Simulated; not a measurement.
# PrHg2F: from a guess to a relaxed structure, part 2 of 4

Aim: relax a trial structure of PrHg2F and see where it ends.

DFT PBE, scalar-relativistic, plane waves, PAW; 4f electrons in the core of a trivalent norm-conserving potential. The steps go on from the part before.

### 3 Rough relaxation on the coarse mesh

Contents of input.yaml:

```yaml
crystal:
  lattice:
    - [3.67741225, 0.0, 0.0]
    - [0.0, 3.67741225, 0.0]
    - [0.0, 0.0, 7.0319813]
  atoms:
    - { symbol: Pr, position: [0.0, 0.0, 0.0] }
    - { symbol: Hg, position: [0.5, 0.5, 0.22607499] }
    - { symbol: Hg, position: [0.5, 0.5, 0.77392501] }
    - { symbol: F, position: [0.0, 0.0, 0.5] }
basis:
  ecutwfc: 660
kpoints:
  mp_grid: { grid: [6, 6, 4] }
hamiltonian:
  xc: pbe
  pseudopotentials:
    kind: paw
    paw: { Pr: "pseudopotentials/pbe/nc/lanthanide_3plus/Pr.nc.paw" }
scf:
  occupations: { method: gaussian, width: 0.1 }
  lower_state_search: "off"
output:
  forces: true
  stress: true
  eigenvalues: true
relax:
  adjacent_minimum: "off"
  f_tol: 0.04
  max_steps: 70
  cell: { stress_tol: 0.4 }
```

On the command line:

```sh
dft run input.yaml --threads 1 --pin off --max-ram 2560MiB --backend cpu --events-out ev --progress --plain --runs-dir out
```

What it wrote:

```text
Warning: RAYON_NUM_THREADS=1 ignored (pool sized by the plan → 1); use --threads N
Pr: read from a norm-conserving record beside PAW files; such a site has no one-centre terms, and under a hybrid no exact exchange with its core (scaled_semilocal), whatever hamiltonian.pseudopotentials.frozen_core_exchange says
Engine: dft, x86_64-unknown-linux-gnu
Pseudopotentials: kind: paw
Pseudopotential: Pr, nc, valence charge 11, recommended cutoff 653.07327 eV (normal), <dir>
Pseudopotential: Hg, paw, valence charge 20, recommended cutoff 420 eV (normal), Hg.paw
Pseudopotential: F, paw, valence charge 7, recommended cutoff 420 eV (normal), F.paw
Functional definition: PBE
  parameter kappa = 0.804
  parameter beta = 0.06672455060314922
  exchange = pbe_x(kappa = kappa, mu = beta*pi^2/3)
  correlation = pbe_c(beta = beta)
Crystal: 4 atoms, lattice volume = 95.096 Å³
Basis set: ecut = 660 eV, 3701 PW (Γ), exchange–correlation on 64×64×120 points (8 copies of the dense FFT grid, shifted against one another)
Bands: 35, of which v1, the nominal top of the filled ones, is band 29 counted from 1 (28 counted from 0)
Symmetry: 16 space group operations
Space group: P4/mmm (ITA 123), of the structure as read, at distance tolerance 4.6e-5 Å
k-points: 30 of 144
Non-local potential: Pr, projectors of the file, l = 0: 2, l = 1: 2, l = 2: 2, l = 3: 1
Non-local potential: Hg, projectors of the file, l = 0: 3, l = 1: 2, l = 2: 2, l = 3: 1
Non-local potential: F, projectors of the file, l = 0: 2, l = 1: 2, l = 2: 1
PAW form: soft (Blöchl's): semilocal exchange-correlation on the pseudo side does not see the compensation charge
PAW one-centre angular grid: Hg, 590 points (default); XC on 64 Gauss nodes
PAW one-centre angular grid: F, 110 points (default); XC on 64 Gauss nodes
Initial density: superposition of atomic densities (chi_scale 0.1, normalization cell, long waves 4 % of neutral atoms (reshape's long-wave potential 1.04 eV rms, cloud 2.60 Å wide))
Initial wavefunctions: pseudopotential atomic-orbital guess
Functional: x = pbe(κ = 0.804, μ = 0.2195149727645171), c = pbe(β = 0.06672455060314922)
SCF iter   1: F=—  HF=-29503.778321 eV  |F-HF|=—  |Δ(HF+E_count)|=         —  Δρ=4.91e-1  dr2=5.77e2  ethr=3.10e-3  ⟨swp⟩=6.7  Hψ=4593  notcnv=0  defer=3
preconditioner: auto → LDOS  [metal: Δε(μ)=0.058 eV  Ē_g=12.816 eV  σ=0.100 eV  W_gap=0.32  n_scr=28 (ndim 8)  ℏωp=24.1 eV  f_vac=0.035  D(μ)=1.83/eV (n_scr^D=8)  β→1.0]
SCF iter   2: F=—  HF=-30419.560606 eV  |F-HF|=—  |Δ(HF+E_count)|=    9.16e2  Δρ=1.40e0  dr2=6.58e3  ethr=3.10e-3  ⟨swp⟩=19.4  Hψ=16894  notcnv=0  defer=84  recentre
SCF iter   3: F=—  HF=-29453.566393 eV  |F-HF|=—  |Δ(HF+E_count)|=    9.66e2  Δρ=2.38e-1  dr2=5.04e1  ethr=3.10e-3  ⟨swp⟩=12.5  Hψ=10786  notcnv=0  defer=39
SCF iter   4: F=—  HF=-29444.891703 eV  |F-HF|=—  |Δ(HF+E_count)|=    8.67e0  Δρ=1.61e-1  dr2=2.56e1  ethr=3.10e-3  ⟨swp⟩=7.4  Hψ=2939  notcnv=0  defer=39
SCF iter   5: F=—  HF=-29437.885794 eV  |F-HF|=—  |Δ(HF+E_count)|=    7.01e0  Δρ=2.41e-2  dr2=1.66e0  ethr=3.10e-3  ⟨swp⟩=6.2  Hψ=2582  notcnv=0  defer=35
SCF iter   6: F=—  HF=-29437.549665 eV  |F-HF|=—  |Δ(HF+E_count)|=   3.36e-1  Δρ=1.15e-2  dr2=3.49e-1  ethr=2.87e-3  ⟨swp⟩=3.5  Hψ=1622  notcnv=0  defer=35
SCF iter   7: F=—  HF=-29437.473334 eV  |F-HF|=—  |Δ(HF+E_count)|=   7.63e-2  Δρ=5.85e-3  dr2=2.49e-2  ethr=6.01e-4  ⟨swp⟩=3.8  Hψ=1702  notcnv=0  defer=34
SCF iter   8: F=—  HF=-29437.479398 eV  |F-HF|=—  |Δ(HF+E_count)|=   6.06e-3  Δρ=7.69e-3  dr2=6.75e-2  ethr=4.29e-5  ⟨swp⟩=2.2  Hψ=1947  notcnv=0  defer=34
SCF iter   9: F=—  HF=-29437.472478 eV  |F-HF|=—  |Δ(HF+E_count)|=   6.92e-3  Δρ=5.44e-3  dr2=2.91e-2  ethr=4.29e-5  ⟨swp⟩=2.9  Hψ=1824  notcnv=0  defer=34
SCF iter  10: F=—  HF=-29437.468041 eV  |F-HF|=—  |Δ(HF+E_count)|=   4.44e-3  Δρ=1.21e-3  dr2=1.28e-3  ethr=4.29e-5  ⟨swp⟩=2.0  Hψ=1386  notcnv=0  defer=34
SCF iter  11: F=—  HF=-29437.467836 eV  |F-HF|=—  |Δ(HF+E_count)|=   2.05e-4  Δρ=9.63e-5  dr2=9.85e-6  ethr=2.21e-6  ⟨swp⟩=2.3  Hψ=1591  notcnv=0  defer=34
SCF iter  12: F=—  HF=-29437.467879 eV  |F-HF|=—  |Δ(HF+E_count)|=   4.29e-5  Δρ=3.22e-5  dr2=6.25e-7  ethr=1.70e-8  ⟨swp⟩=2.5  Hψ=1652  notcnv=0  defer=34
SCF iter  13: F=-29437.467879 eV  HF=-29437.467879 eV  |F-HF|=7.76e-8  |Δ(HF+E_count)|=   2.16e-8  Δρ=1.01e-5  dr2=9.12e-8  ethr=1.72e-10  ⟨swp⟩=17.5  Hψ=7422  notcnv=0
SCF 1 converged in 13 iterations: F = -29437.467879 eV  dr2 = 9.12e-8
relax step   1: F+E_penalty+E_count = -29437.46787857 eV  Δ(F+E_penalty+E_count) = +0.000e0 eV  max|allowed force component| = 2.033e0 eV/Å  Δτ_max = 0.0000 Å  P = +6.237 GPa  Ω = 95.096 Å³  (13 SCF iters, dr2 threshold 1.00e-7 eV, accepted)
Crystal: 4 atoms, lattice volume = 99.252 Å³
Basis set: ecut = 660 eV, 3821 PW (Γ), exchange–correlation on 64×64×120 points (8 copies of the dense FFT grid, shifted against one another)
Initial density: handed on by an earlier stage of this run
Initial wavefunctions: those handed on with the density
iter 1 solved again at ethr=1.66e-3 eV; its pass at ethr=3.10e-3 eV (dr2=9.64e-1 eV) is discarded
SCF iter   1: F=—  HF=-29438.299169 eV  |F-HF|=—  |Δ(HF+E_count)|=         —  Δρ=1.72e-2  dr2=9.71e-1  ethr=1.66e-3  ⟨swp⟩=1.0  Hψ=5248  notcnv=0
preconditioner: auto → LDOS  [metal: Δε(μ)=0.020 eV  Ē_g=10.996 eV  σ=0.100 eV  W_gap=0.12  n_scr=28 (ndim 8)  ℏωp=23.6 eV  f_vac=0.015  D(μ)=2.86/eV (n_scr^D=16)  β→1.0]
SCF iter   2: F=—  HF=-29438.160739 eV  |F-HF|=—  |Δ(HF+E_count)|=   1.38e-1  Δρ=1.71e-2  dr2=4.16e-1  ethr=1.66e-3  ⟨swp⟩=3.1  Hψ=1801  notcnv=0
SCF iter   3: F=—  HF=-29438.120589 eV  |F-HF|=—  |Δ(HF+E_count)|=   4.02e-2  Δρ=2.57e-3  dr2=8.51e-3  ethr=7.17e-4  ⟨swp⟩=2.1  Hψ=1913  notcnv=0  defer=39
SCF iter   4: F=—  HF=-29438.123193 eV  |F-HF|=—  |Δ(HF+E_count)|=   2.60e-3  Δρ=1.09e-3  dr2=1.67e-3  ethr=1.47e-5  ⟨swp⟩=2.0  Hψ=1658  notcnv=0  defer=39
SCF iter   5: F=—  HF=-29438.123467 eV  |F-HF|=—  |Δ(HF+E_count)|=   2.74e-4  Δρ=5.31e-4  dr2=3.69e-4  ethr=2.88e-6  ⟨swp⟩=2.0  Hψ=1597  notcnv=0  defer=39
SCF iter   6: F=—  HF=-29438.123384 eV  |F-HF|=—  |Δ(HF+E_count)|=   8.31e-5  Δρ=2.15e-4  dr2=4.60e-5  ethr=6.36e-7  ⟨swp⟩=2.0  Hψ=1520  notcnv=0  defer=39
SCF iter   7: F=—  HF=-29438.123383 eV  |F-HF|=—  |Δ(HF+E_count)|=   4.17e-7  Δρ=7.73e-5  dr2=4.75e-6  ethr=7.94e-8  ⟨swp⟩=2.0  Hψ=1631  notcnv=0  defer=39
SCF iter   8: F=—  HF=-29438.123384 eV  |F-HF|=—  |Δ(HF+E_count)|=   3.90e-7  Δρ=2.86e-5  dr2=5.76e-7  ethr=8.20e-9  ⟨swp⟩=2.0  Hψ=1625  notcnv=0  defer=39
SCF iter   9: F=-29438.123384 eV  HF=-29438.123384 eV  |F-HF|=1.46e-8  |Δ(HF+E_count)|=   2.12e-7  Δρ=7.38e-6  dr2=4.43e-8  ethr=6.90e-10  ⟨swp⟩=9.7  Hψ=4383  notcnv=0
SCF 2 converged in 9 iterations: F = -29438.123384 eV  dr2 = 4.43e-8
relax step   2: F+E_penalty+E_count = -29438.12338389 eV  Δ(F+E_penalty+E_count) = -6.555e-1 eV  max|allowed force component| = 7.103e-1 eV/Å  Δτ_max = 0.1980 Å  P = -0.146 GPa  Ω = 99.252 Å³  energy of the carried Pulay correction = -6.388e-5 eV  (9 SCF iters, dr2 threshold 4.00e-7 eV, accepted)
Crystal: 4 atoms, lattice volume = 95.465 Å³
Basis set: ecut = 660 eV, 3635 PW (Γ), exchange–correlation on 64×64×120 points (8 copies of the dense FFT grid, shifted against one another)
iter 1 solved again at ethr=2.18e-4 eV; its pass at ethr=3.10e-3 eV (dr2=1.26e-1 eV) is discarded
SCF iter   1: F=—  HF=-29438.419885 eV  |F-HF|=—  |Δ(HF+E_count)|=         —  Δρ=1.04e-2  dr2=1.26e-1  ethr=2.18e-4  ⟨swp⟩=1.6  Hψ=5623  notcnv=0
preconditioner: auto → Kerker (q_TF=auto, 2.511 Å⁻¹)  [metal: Δε(μ)=0.038 eV  Ē_g=10.818 eV  σ=0.100 eV  W_gap=0.21  n_scr=20 (ndim 8)  ℏωp=24.0 eV  f_vac=0.003  D(μ)=3.92/eV (n_scr^D=36)]
SCF iter   2: F=—  HF=-29438.403127 eV  |F-HF|=—  |Δ(HF+E_count)|=   1.68e-2  Δρ=4.89e-3  dr2=4.07e-2  ethr=2.18e-4  ⟨swp⟩=1.8  Hψ=1111  notcnv=0
SCF iter   3: F=—  HF=-29438.393979 eV  |F-HF|=—  |Δ(HF+E_count)|=   9.15e-3  Δρ=1.39e-3  dr2=7.27e-3  ethr=7.02e-5  ⟨swp⟩=1.0  Hψ=1290  notcnv=0
SCF iter   4: F=—  HF=-29438.392406 eV  |F-HF|=—  |Δ(HF+E_count)|=   1.57e-3  Δρ=5.74e-4  dr2=6.31e-4  ethr=1.25e-5  ⟨swp⟩=2.0  Hψ=1120  notcnv=0
SCF iter   5: F=—  HF=-29438.392394 eV  |F-HF|=—  |Δ(HF+E_count)|=   1.19e-5  Δρ=1.46e-4  dr2=2.47e-5  ethr=1.09e-6  ⟨swp⟩=2.0  Hψ=1629  notcnv=0
SCF iter   6: F=—  HF=-29438.392401 eV  |F-HF|=—  |Δ(HF+E_count)|=   7.11e-6  Δρ=4.93e-5  dr2=3.01e-6  ethr=4.27e-8  ⟨swp⟩=2.0  Hψ=1524  notcnv=0
SCF iter   7: F=—  HF=-29438.392402 eV  |F-HF|=—  |Δ(HF+E_count)|=   1.55e-6  Δρ=1.60e-5  dr2=4.39e-7  ethr=6.90e-10  ⟨swp⟩=9.1  Hψ=4792  notcnv=0
SCF iter   8: F=-29438.392403 eV  HF=-29438.392403 eV  |F-HF|=1.36e-8  |Δ(HF+E_count)|=   1.88e-7  Δρ=5.23e-6  dr2=3.33e-8  ethr=6.90e-10  ⟨swp⟩=4.7  Hψ=3661  notcnv=0
SCF 3 converged in 8 iterations: F = -29438.392403 eV  dr2 = 3.33e-8
relax step   3: F+E_penalty+E_count = -29438.39240252 eV  Δ(F+E_penalty+E_count) = -2.690e-1 eV  max|allowed force component| = 3.289e-1 eV/Å  Δτ_max = 0.1431 Å  P = -0.207 GPa  Ω = 95.465 Å³  energy of the carried Pulay correction = -5.790e-6 eV  (8 SCF iters, dr2 threshold 4.00e-7 eV, accepted)
[... 13 lines left out ...]
relax step   4: F+E_penalty+E_count = -29438.52169698 eV  Δ(F+E_penalty+E_count) = -1.293e-1 eV  max|allowed force component| = 5.677e-1 eV/Å  Δτ_max = 0.0766 Å  P = +1.012 GPa  Ω = 93.228 Å³  energy of the carried Pulay correction = +2.963e-5 eV  (7 SCF iters, dr2 threshold 4.00e-7 eV, accepted)
[... 13 lines left out ...]
relax step   5: F+E_penalty+E_count = -29438.71080963 eV  Δ(F+E_penalty+E_count) = -1.891e-1 eV  max|allowed force component| = 7.152e-1 eV/Å  Δτ_max = 0.0549 Å  P = +1.086 GPa  Ω = 94.329 Å³  energy of the carried Pulay correction = +1.209e-5 eV  (8 SCF iters, dr2 threshold 4.00e-7 eV, accepted)
[... 14 lines left out ...]
relax step   6: F+E_penalty+E_count = -29438.94091244 eV  Δ(F+E_penalty+E_count) = -2.301e-1 eV  max|allowed force component| = 2.378e-1 eV/Å  Δτ_max = 0.1359 Å  P = +0.978 GPa  Ω = 96.752 Å³  energy of the carried Pulay correction = -2.579e-5 eV  (9 SCF iters, dr2 threshold 4.00e-7 eV, accepted)
[... 13 lines left out ...]
relax step   7: F+E_penalty+E_count = -29438.99184411 eV  Δ(F+E_penalty+E_count) = -5.093e-2 eV  max|allowed force component| = 1.452e-1 eV/Å  Δτ_max = 0.0306 Å  P = +3.365 GPa  Ω = 96.740 Å³  energy of the carried Pulay correction = -2.560e-5 eV  (8 SCF iters, dr2 threshold 4.00e-7 eV, accepted)
[... 14 lines left out ...]
relax step   8: F+E_penalty+E_count = -29439.04661359 eV  Δ(F+E_penalty+E_count) = -5.477e-2 eV  max|allowed force component| = 4.501e-2 eV/Å  Δτ_max = 0.0052 Å  P = -0.845 GPa  Ω = 104.960 Å³  energy of the carried Pulay correction = -1.473e-4 eV  (9 SCF iters, dr2 threshold 4.00e-7 eV, accepted)
[... 13 lines left out ...]
relax step   9: F+E_penalty+E_count = -29439.05176637 eV  Δ(F+E_penalty+E_count) = -5.153e-3 eV  max|allowed force component| = 9.428e-3 eV/Å  Δτ_max = 0.0029 Å  P = -0.106 GPa  Ω = 103.326 Å³  energy of the carried Pulay correction = -1.239e-4 eV  (8 SCF iters, dr2 threshold 4.00e-7 eV, accepted)
Basis set: ecut = 660 eV, 3955 PW (Γ), exchange–correlation on 80×80×96 points (8 copies of the dense FFT grid, shifted against one another)
Initial wavefunctions: pseudopotential atomic-orbital guess (no wavefunctions were taken with the density)
iter 1 solved again at ethr=1.30e-7 eV; its pass at ethr=3.10e-3 eV (dr2=7.55e-5 eV) is discarded
SCF iter   1: F=—  HF=-29439.062801 eV  |F-HF|=—  |Δ(HF+E_count)|=         —  Δρ=9.57e-4  dr2=5.11e-5  ethr=1.30e-7  ⟨swp⟩=3.0  Hψ=6598  notcnv=0
preconditioner: auto → LDOS  [metal: Δε(μ)=0.026 eV  Ē_g=11.019 eV  σ=0.100 eV  W_gap=0.14  n_scr=28 (ndim 8)  ℏωp=23.1 eV  f_vac=0.028  D(μ)=3.44/eV (n_scr^D=28)  β→1.0]
SCF iter   2: F=—  HF=-29439.069786 eV  |F-HF|=—  |Δ(HF+E_count)|=   6.98e-3  Δρ=5.85e-5  dr2=1.26e-6  ethr=8.82e-8  ⟨swp⟩=2.0  Hψ=1697  notcnv=0
SCF iter   3: F=—  HF=-29439.069713 eV  |F-HF|=—  |Δ(HF+E_count)|=   7.30e-5  Δρ=2.15e-5  dr2=6.02e-7  ethr=2.18e-9  ⟨swp⟩=2.0  Hψ=1695  notcnv=0
SCF iter   4: F=—  HF=-29439.069713 eV  |F-HF|=—  |Δ(HF+E_count)|=   2.56e-7  Δρ=9.34e-6  dr2=8.28e-8  ethr=1.04e-9  ⟨swp⟩=2.0  Hψ=1820  notcnv=0
SCF iter   5: F=—  HF=-29439.069713 eV  |F-HF|=—  |Δ(HF+E_count)|=   1.40e-7  Δρ=2.84e-6  dr2=1.04e-8  ethr=1.43e-10  ⟨swp⟩=2.0  Hψ=1518  notcnv=0
SCF iter   6: F=-29439.069713 eV  HF=-29439.069713 eV  |F-HF|=1.24e-10  |Δ(HF+E_count)|=   9.33e-9  Δρ=1.23e-6  dr2=1.67e-9  ethr=4.41e-12  ⟨swp⟩=5.1  Hψ=4142  notcnv=0
SCF 10 converged in 6 iterations: F = -29439.069713 eV  dr2 = 1.67e-9
relax step  10: F+E_penalty+E_count = -29439.06971269 eV  Δ(F+E_penalty+E_count) = -1.795e-2 eV  max|allowed force component| = 9.183e-3 eV/Å  Δτ_max = 0.0000 Å  P = +0.150 GPa  Ω = 103.326 Å³  stress off target by 3.15e-1 GPa  SCF on the basis re-selected at this cell (its energy is not comparable with the rows above)  (6 SCF iters)
basis re-selected at this cell: Δ(F+E_penalty+E_count) = -1.795e-2 eV, ΔP = +0.256 GPa vs the last step (what re-selecting the basis moved, of the pressure what is left beyond the Pulay correction that the steps carried, after the strain that the cell walked since its last selection, with what the two solves' SCF thresholds leave and, on support functions, any second-order correction that the steps lacked; it is no measure of the basis error at this ecutwfc). The dense FFT grid was sized anew with the basis: this SCF ran on 40×40×48 points, the steps before it on 32×32×60, so part of this shift can come from that change (see relax.cell in the input reference). This SCF's stress stands 3.15e-1 GPa from its target on what of the cell is left free (relax.cell.stress_tol is 4.00e-1 GPa) and its largest allowed force component is 9.18e-3 eV/Å (relax.f_tol is 4.00e-2 eV/Å): within both
SCF converged after 6 iterations
Free energy (F): -29439.069713 eV
Harris-Foulkes:  -29439.069713 eV  (|F-HF|=1.24e-10)
Internal energy: -29439.052494 eV  (E = F + TS)
E sigma→0 (E₀):  -29439.061103 eV
Entropy (-TS):   -0.017219 eV (-4.305 meV/atom)
Fermi energy:    10.865086 eV
--- Per-component energies (eV) ---
  E_band       = -1027.566754
  E_kinetic    = 1646.001478
  E_local      = -7429.069465  (includes V_loc(G=0)·N_el)
  E_nonlocal   = 278.075079
  E_hartree    = 3114.434241
  E_xc         = -754.177712
  E_vxc        = -801.350035  (∫ρ·V_xc dr)
  E_paw        = -20089.102273  (= ΣΔE_a)
  E_vpaw       = -950.094107  (= ΣTr[D̂ρ^β])
  E_aug_tail   = 0.000526  (compensation charges beyond the density's cutoff)
  E_ewald      = -6205.214369
  E_smearing   = -0.017219  (= −TS)
  E_closure    = -0.000000  (closes the sum)
  Σ components = -29439.069713   (vs F -29439.069713, Δ=0.00e0)
--- Forces (eV/Å), atoms counted from 1 ---
  atom   1  Pr     0.00000000     0.00000000     0.00000000
  atom   2  Hg     0.00000000     0.00000000     0.00918288
  atom   3  Hg     0.00000000     0.00000000    -0.00918288
  atom   4  F      0.00000000     0.00000000     0.00000000
  max |Σ_I F_I| component: 0.00e0 eV/Å
--- Stress (GPa, compression-positive) ---
        0.315288       0.000000       0.000000
        0.000000       0.315288       0.000000
        0.000000       0.000000      -0.180675
  P = ⅓ Tr σ = 0.1500 GPa (1.500 kbar)
--- Band table (eV; the first three rows and the last of 30) ---
  k-point 0: bands = ["-104.5398", "-104.5316", "-53.0902", "-52.9722", "-52.9722", "-52.9558", "-52.9558", "-52.8996", "-26.6818", "-11.9187", "-8.5522", "-8.5034", "-8.5034", "1.4234", "2.7615", "2.7615", "3.2819", "3.4031", "3.7304", "3.7780", "4.0352", "4.4648", "4.5019", "4.5019", "6.3414", "6.6827", "6.6827", "9.9609", "10.8584", "10.9146", "12.3324", "12.3324", "13.2101", "13.6221", "13.6221"]
  k-point 1: bands = ["-104.5387", "-104.5328", "-53.0638", "-52.9699", "-52.9699", "-52.9581", "-52.9581", "-52.9265", "-26.6813", "-11.9807", "-8.5027", "-8.5027", "-8.4317", "1.9401", "2.9735", "2.9735", "3.3425", "3.4530", "3.6652", "3.7242", "4.0883", "4.1917", "4.1917", "4.2616", "5.9805", "6.6319", "6.6319", "7.3971", "10.9277", "12.4060", "12.4060", "13.2143", "13.2522", "14.2055", "14.2055"]
  k-point 2: bands = ["-104.5368", "-104.5347", "-53.0137", "-52.9770", "-52.9656", "-52.9656", "-52.9624", "-52.9624", "-26.6807", "-12.0394", "-8.5020", "-8.5020", "-8.3132", "3.1153", "3.3029", "3.4591", "3.4974", "3.4974", "3.5439", "3.5459", "3.5742", "3.5742", "3.6275", "4.3849", "5.7777", "5.7960", "6.5824", "6.5824", "10.9411", "12.4930", "12.4930", "13.2185", "14.3664", "15.0083", "15.0083"]
  k-point 29: bands = ["-104.5368", "-104.5347", "-53.0137", "-52.9770", "-52.9658", "-52.9658", "-52.9625", "-52.9625", "-26.6708", "-12.0291", "-8.6111", "-8.6111", "-8.2930", "3.1421", "3.3555", "3.4286", "3.4286", "3.4645", "3.5303", "3.5303", "3.5946", "3.7750", "3.7814", "5.5848", "5.6469", "6.3255", "6.3255", "6.8379", "10.9709", "10.9709", "11.9232", "11.9232", "13.9449", "14.6644", "15.2154"]
--- Relaxed structure (9 steps of the walk, 9 accepted, 1 SCFs on fresh bases) ---
  F+E_penalty+E_count = -29439.06971269 eV   max|allowed force component| = 9.183e-3 eV/Å   (the final SCF, on the basis selected at the relaxed cell)
  cell:  # Å, volume = 103.3262 Å³
    - [4.386124074403457, 3.2584769319119014e-33, 0.0]
    - [-3.568808068284464e-33, 4.386124074403457, 0.0]
    - [0.0, 0.0, 5.370919847006859]
  atoms:
    - { symbol: Pr, position: [5.705159429290581e-35, -2.483061320412888e-35, 0.0] }
    - { symbol: Hg, position: [0.5, 0.5, 0.2543277892667635] }
    - { symbol: Hg, position: [0.5, 0.5, 0.7456722107332365] }
    - { symbol: F, position: [-1.1213412863038634e-34, 1.0663610407952362e-35, 0.5] }
```

Wall time 4.8 min (1 thread of Intel Xeon at 2.50GHz (Skylake/Cascade Lake), shared host); peak memory 0.51 GiB.

Step by step:

| step | energy from step 1 (eV/cell) | largest force component (eV/Å) | pressure (GPa) | volume (Å³) |
| --- | --- | --- | --- | --- |
| 1 | 0.0000 | 2.0327 | 6.24 | 95.10 |
| 2 | -0.6555 | 0.7103 | -0.15 | 99.25 |
| 3 | -0.9245 | 0.3289 | -0.21 | 95.47 |
| 4 | -1.0538 | 0.5677 | 1.01 | 93.23 |
| 5 | -1.2429 | 0.7152 | 1.09 | 94.33 |
| 6 | -1.4730 | 0.2378 | 0.98 | 96.75 |
| 7 | -1.5240 | 0.1452 | 3.37 | 96.74 |
| 8 | -1.5787 | 0.0450 | -0.84 | 104.96 |
| 9 | -1.5839 | 0.0094 | -0.11 | 103.33 |
| 10 | -1.6018 | 0.0092 | 0.15 | 103.33 |

Step 1 is the start. Step 10 repeats the geometry before it on a plane-wave basis chosen anew for that cell, so its energy need not be comparable with the rows above.

|  | before | after | change |
| --- | --- | --- | --- |
| a (Å) | 3.677 | 4.386 | +19.3 % |
| b (Å) | 3.677 | 4.386 | +19.3 % |
| c (Å) | 7.032 | 5.371 | -23.6 % |
| volume (Å³/atom) | 23.77 | 25.83 | +8.7 % |
| shortest distance (Å) | 3.048 | 2.639 | -13.4 % |
| space group (0.01 Å) | P4/mmm | P4/mmm | same |

Forces and stress were held to the start's 16 operations: a distortion of lower symmetry was not tested.

[end of part 2 of 4]
